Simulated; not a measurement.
# CH₆CuN: a spread of methods and bases

How do the results and run time of CH₆CuN respond when the settings are drawn wide?

Program: an electronic-structure code, Gaussian basis. Level of theory: the settings change from run to run. These are calculated values, not measurements.

**1. The relaxed structure**

The structure was relaxed beforehand with PBE0-D4 in a triple-zeta def2 set.

SMILES `[CH3][Cu-][NH3+]`, 9 atoms, charge 0, spin multiplicity 1.

Atoms are counted from 1 here; the program's logs count them from 0.

Bond lengths: C1–Cu2 1.902 Å, C1–H4 1.096 Å, C1–H5 1.096 Å, C1–H6 1.096 Å, Cu2–N3 1.976 Å, N3–H7 1.015 Å, N3–H8 1.015 Å, N3–H9 1.015 Å. Angles: Cu2–C1–H4 111.3°, Cu2–C1–H5 111.3°, Cu2–C1–H6 111.3°, H4–C1–H5 107.6°, H4–C1–H6 107.6°, H5–C1–H6 107.6°, C1–Cu2–N3 180.0°, Cu2–N3–H7 111.2°, Cu2–N3–H8 111.2°, Cu2–N3–H9 111.2°, H7–N3–H8 107.7°, H7–N3–H9 107.7°, H8–N3–H9 107.7°.

**2. BLYP/def2-SVP**

This run has a grid of angular degree 11, finite nuclei.

Input file in.yaml:

```yaml
crystal:
  periodic: [false, false, false]
  atoms:
    - {symbol: C, position_ang: [-0.894024, 1.333608, -1.048179]}
    - {symbol: Cu, position_ang: [-0.001400, 0.010711, -0.014272]}
    - {symbol: N, position_ang: [0.927124, -1.364042, 1.060132]}
    - {symbol: H, position_ang: [-1.741293, 0.906557, -1.596087]}
    - {symbol: H, position_ang: [-0.219589, 1.786605, -1.783286]}
    - {symbol: H, position_ang: [-1.282072, 2.139283, -0.415132]}
    - {symbol: H, position_ang: [1.889867, -1.476937, 0.759318]}
    - {symbol: H, position_ang: [0.470632, -2.266649, 0.976326]}
    - {symbol: H, position_ang: [0.939255, -1.115438, 2.044080]}
basis:
  gaussian: {orbitals: def2-SVP, final_grid: {core_spheres: 5, valence_spheres: 4, degree: 11}, nuclear_model: gaussian}
hamiltonian: {xc: {name: BLYP}}
output: {forces: true}
```

Launch:

```
dft run in.yaml --threads 4 --pin off --events-out ev --progress --plain --max-ram 10444MiB
```

The program printed, cut to the lines that bear on the results:

```text
Functional definition: BLYP
  name "BLYP"
  cite "Becke, Phys. Rev. A 38, 3098 (1988) doi:10.1103/PhysRevA.38.3098"
  cite "Lee, Yang & Parr, Phys. Rev. B 37, 785 (1988) doi:10.1103/PhysRevB.37.785"
[...]
1062 factors; their error is unknown
[...]
mean field -47258.71904976 eV, -1736.7258919683 hartree, gradient 3.4e-5 eV, S^2 0.000000; 0 other end points of the search recorded, 0 dependent functions left out
[...]
reference -47258.71937564 eV, -1736.7259039443 hartree; 24, 24 occupied and 65, 65 virtual orbitals, 1062 factors
Total energy: -47258.71937564 eV, -1736.7259039443 hartree
Atom 0 at    -0.894024     1.333608    -1.048179 Å, force     0.264193    -0.502387     0.320419 eV/Å
Atom 1 at    -0.001400     0.010711    -0.014272 Å, force    -0.106900    -0.111172    -0.051782 eV/Å
Atom 2 at     0.927124    -1.364042     1.060132 Å, force    -0.321675     0.678345    -0.446627 eV/Å
Atom 3 at    -1.741293     0.906557    -1.596087 Å, force    -0.508413    -0.156388    -0.343017 eV/Å
Atom 4 at    -0.219589     1.786605    -1.783286 Å, force     0.386110     0.305201    -0.328354 eV/Å
Atom 5 at    -1.282072     2.139283    -0.415132 Å, force    -0.144822     0.479585     0.321527 eV/Å
Atom 6 at     1.889867    -1.476937     0.759318 Å, force     0.653211    -0.070693    -0.138069 eV/Å
Atom 7 at     0.470632    -2.266649     0.976326 Å, force    -0.287363    -0.793945     0.010553 eV/Å
Atom 8 at     0.939255    -1.115438     2.044080 Å, force     0.065660     0.171453     0.655350 eV/Å
Dipole moment:     0.606293    -0.896507     0.701145 e Å
```

Run time: 0.45 s. Hardware: 4 threads of Arm Neoverse V2, shared host.

Largest force 0.874 eV/Å, dipole 6.19 D.

**3. B2GP-PLYP/def2-mTZVP**

This run has charge -1, multiplicity 2, finite nuclei.

in.yaml: that of step 2 with these lines changed.

```diff
@@ -13,4 +13,6 @@
 basis:
-  gaussian: {orbitals: def2-SVP, final_grid: {core_spheres: 5, valence_spheres: 4, degree: 11}, nuclear_model: gaussian}
-hamiltonian: {xc: {name: BLYP}}
+  gaussian: {orbitals: def2-mTZVP, nuclear_model: gaussian}
+total_charge: -1
+magnetization: {spin_polarized: true, initial_magnetization: 1}
+hamiltonian: {xc: {name: B2GP-PLYP}}
 output: {forces: true}
```

Same command.

The program printed, cut to the lines that bear on the results:

```text
Functional definition: B2GP-PLYP
  name "B2GP-PLYP"
  cite "Karton, Tarnopolsky, Lamère, Schatz & Martin, J. Phys. Chem. A 112, 12868 (2008) doi:10.1021/jp801805p"
  cite "Becke, Phys. Rev. A 38, 3098 (1988) doi:10.1103/PhysRevA.38.3098"
  cite "Lee, Yang & Parr, Phys. Rev. B 37, 785 (1988) doi:10.1103/PhysRevB.37.785"
[...]
915 factors; integrals over basis functions are off by at most 1.1e-3 eV
[...]
mean field -47241.01664443 eV, -1736.0753405715 hartree, gradient 5.6e-6 eV, S^2 0.756759; 0 other end points of the search recorded, 0 dependent functions left out
7 core orbitals not correlated: weight in the atoms' cores, before any rotation towards them, 1.000 or more for the frozen orbitals, at most 0.000 for the correlated occupied ones
reference -47241.01677387 eV, -1736.0753453285 hartree; 18, 17 occupied and 64, 65 virtual orbitals, 915 factors
second order -28.68470591 eV of doubles, -0.00000000 eV of singles
[...]
Total energy: -47251.34326800 eV, -1736.4548369881 hartree
Atom 0 at    -0.894024     1.333608    -1.048179 Å, force    -0.185915     0.275442    -0.215306 eV/Å
Atom 1 at    -0.001400     0.010711    -0.014272 Å, force     0.182480    -0.270270     0.211249 eV/Å
Atom 2 at     0.927124    -1.364042     1.060132 Å, force    -0.578463     0.856089    -0.669132 eV/Å
Atom 3 at    -1.741293     0.906557    -1.596087 Å, force    -0.053221     0.059595    -0.056554 eV/Å
Atom 4 at    -0.219589     1.786605    -1.783286 Å, force    -0.035888     0.069637    -0.058835 eV/Å
Atom 5 at    -1.282072     2.139283    -0.415132 Å, force    -0.047969     0.073647    -0.043145 eV/Å
Atom 6 at     1.889867    -1.476937     0.759318 Å, force     0.861198    -0.242631    -0.116356 eV/Å
Atom 7 at     0.470632    -2.266649     0.976326 Å, force    -0.255422    -0.863450     0.054007 eV/Å
Atom 8 at     0.939255    -1.115438     2.044080 Å, force     0.113199     0.041941     0.894071 eV/Å
Dipole moment:    -0.007141     0.010619    -0.008300 e Å
```

Wall time 6.5 s (4 threads of Arm Neoverse V2, shared host); peak memory 0.28 GiB.

Largest force 1.231 eV/Å, ⟨S²⟩ 0.757.

**4. r2SCAN/def2-TZVPD**

This run has atoms shaken by 0.03 Å, a grid of angular degree 11, relativity set to scalar.

Input file in.yaml:

```yaml
crystal:
  periodic: [false, false, false]
  atoms:
    - {symbol: C, position_ang: [-0.942694, 1.326654, -1.099373]}
    - {symbol: Cu, position_ang: [-0.005213, -0.039463, -0.032344]}
    - {symbol: N, position_ang: [0.922972, -1.420916, 1.061547]}
    - {symbol: H, position_ang: [-1.695819, 0.965502, -1.593473]}
    - {symbol: H, position_ang: [-0.210322, 1.777937, -1.802385]}
    - {symbol: H, position_ang: [-1.256227, 2.105090, -0.412642]}
    - {symbol: H, position_ang: [1.885986, -1.452695, 0.813874]}
    - {symbol: H, position_ang: [0.461263, -2.226079, 0.929752]}
    - {symbol: H, position_ang: [0.833134, -1.124739, 2.055076]}
basis:
  gaussian: {orbitals: def2-TZVPD, final_grid: {core_spheres: 5, valence_spheres: 4, degree: 11}}
hamiltonian: {xc: {name: r2SCAN}, pseudopotentials: {relativity: scalar}}
output: {forces: true}
```

Launched as before.

The program printed, cut to the lines that bear on the results:

```text
Functional definition: r2SCAN
  name "r2SCAN"
  cite "Furness, Kaplan, Ning, Perdew & Sun, J. Phys. Chem. Lett. 11, 8208 (2020) doi:10.1021/acs.jpclett.0c02405"
  cite "Furness, Kaplan, Ning, Perdew & Sun, J. Phys. Chem. Lett. 11, 9248 (2020) doi:10.1021/acs.jpclett.0c03077"
  parent r2scan
[...]
1128 factors; their error is unknown
[...]
mean field -47578.75710396 eV, -1748.4870735305 hartree, gradient 4.7e-5 eV, S^2 0.000000; 0 other end points of the search recorded, 0 dependent functions left out
[...]
reference -47578.75712144 eV, -1748.4870741729 hartree; 24, 24 occupied and 152, 152 virtual orbitals, 1128 factors
Total energy: -47578.75712144 eV, -1748.4870741729 hartree
Relativity: scalar
Atom 0 at    -0.942694     1.326654    -1.099373 Å, force     5.684529     1.233974     3.110027 eV/Å
Atom 1 at    -0.005213    -0.039463    -0.032344 Å, force    -0.501396     0.573679    -0.584919 eV/Å
Atom 2 at     0.922972    -1.420916     1.061547 Å, force     0.848945     4.808692     1.641035 eV/Å
Atom 3 at    -1.695819     0.965502    -1.593473 Å, force    -4.576216    -2.094751    -2.931119 eV/Å
Atom 4 at    -0.210322     1.777937    -1.802385 Å, force    -0.324839    -0.190946     0.349417 eV/Å
Atom 5 at    -1.256227     2.105090    -0.412642 Å, force    -0.155479     0.223445     0.195425 eV/Å
Atom 6 at     1.885986    -1.452695     0.813874 Å, force     0.721484    -0.288955    -0.162472 eV/Å
Atom 7 at     0.461263    -2.226079     0.929752 Å, force    -1.861266    -3.917513    -0.592427 eV/Å
Atom 8 at     0.833134    -1.124739     2.055076 Å, force     0.164238    -0.347626    -1.024966 eV/Å
Dipole moment:     0.570340    -0.835426     0.692178 e Å
```

It took 1.8 s on 4 threads of Arm Neoverse V2, shared host.

Largest force 6.596 eV/Å, dipole 5.89 D.

**5. wB97M-V/cc-pVDZ**

Set apart from the defaults: atoms shaken by 0.15 Å, a point charge of 2.00 e beside it.

Input file in.yaml:

```yaml
crystal:
  periodic: [false, false, false]
  atoms:
    - {symbol: C, position_ang: [-0.868876, 1.090024, -1.004811]}
    - {symbol: Cu, position_ang: [0.084685, 0.102507, 0.140513]}
    - {symbol: N, position_ang: [0.698800, -1.223334, 1.125041]}
    - {symbol: H, position_ang: [-2.134789, 0.939292, -1.547915]}
    - {symbol: H, position_ang: [-0.171473, 1.936184, -1.777210]}
    - {symbol: H, position_ang: [-1.230082, 1.958328, -0.658572]}
    - {symbol: H, position_ang: [1.928830, -1.438397, 0.639928]}
    - {symbol: H, position_ang: [0.367556, -2.220594, 0.792724]}
    - {symbol: H, position_ang: [0.778641, -1.105709, 2.285694]}
basis:
  gaussian: {orbitals: cc-pVDZ, point_charges: [{charge: 2.00, position_ang: [5.052, 0.384, 0.098]}]}
hamiltonian: {xc: {name: wB97M-V}}
output: {forces: true}
```

The command is unchanged.

The program printed, cut to the lines that bear on the results:

```text
Functional definition: wB97M-V
  name "wB97M-V"
  cite "Mardirossian & Head-Gordon, J. Chem. Phys. 144, 214110 (2016) doi:10.1063/1.4952647"
  cite "Becke, J. Chem. Phys. 107, 8554 (1997) doi:10.1063/1.475007"
  cite "Vydrov & Van Voorhis, J. Chem. Phys. 133, 244103 (2010) doi:10.1063/1.3521275"
  # Of w^i u^j: cxij and so on, Table III.
[...]
  gx(w, u) = 1 - cx + cx01*u + cx10*w
  gss(w, u) = css00 + css04*u^4 + css10*w + css20*w^2 + css43*w^4*u^3
  gos(w, u) = cos00 + cos10*w + (cos20 + cos21*u)*w^2 + (cos60 + cos61*u)*w^6
[...]
      + integral(e_c_pw_mod_opposite_spin*gos(b97_w_opposite, b97_u_opposite)) + vv10(b, c)
995 factors; integrals over basis functions are off by at most 1.3e-3 eV
267 factors; integrals over basis functions are off by at most 1.8e-5 eV
[...]
Total energy: -47258.89410804 eV, -1736.7323252416 hartree
Atom 0 at    -0.868876     1.090024    -1.004811 Å, force    -1.266971     1.299204    -6.153610 eV/Å
Atom 1 at     0.084685     0.102507     0.140513 Å, force    -0.544154     0.345240    -0.867135 eV/Å
Atom 2 at     0.698800    -1.223334     1.125041 Å, force     4.959439    -4.083697     2.203870 eV/Å
Atom 3 at    -2.134789     0.939292    -1.547915 Å, force     4.233569    -0.523412     0.988721 eV/Å
Atom 4 at    -0.171473     1.936184    -1.777210 Å, force    -1.668108    -3.077440     1.085285 eV/Å
Atom 5 at    -1.230082     1.958328    -0.658572 Å, force    -1.593875     3.884668     3.201342 eV/Å
Atom 6 at     1.928830    -1.438397     0.639928 Å, force    -3.983264     0.838770     2.112192 eV/Å
Atom 7 at     0.367556    -2.220594     0.792724 Å, force     0.287229     2.173217     1.407062 eV/Å
Atom 8 at     0.778641    -1.105709     2.285694 Å, force    -0.182633    -1.010905    -3.837834 eV/Å
Dipole moment:    -0.102597    -0.796747     0.794001 e Å
```

Wall time 6.5 s (4 threads of Arm Neoverse V2, shared host); peak memory 0.3 GiB.

Largest force 6.792 eV/Å, dipole 5.43 D.

(Part 1 of 2 ends here.)
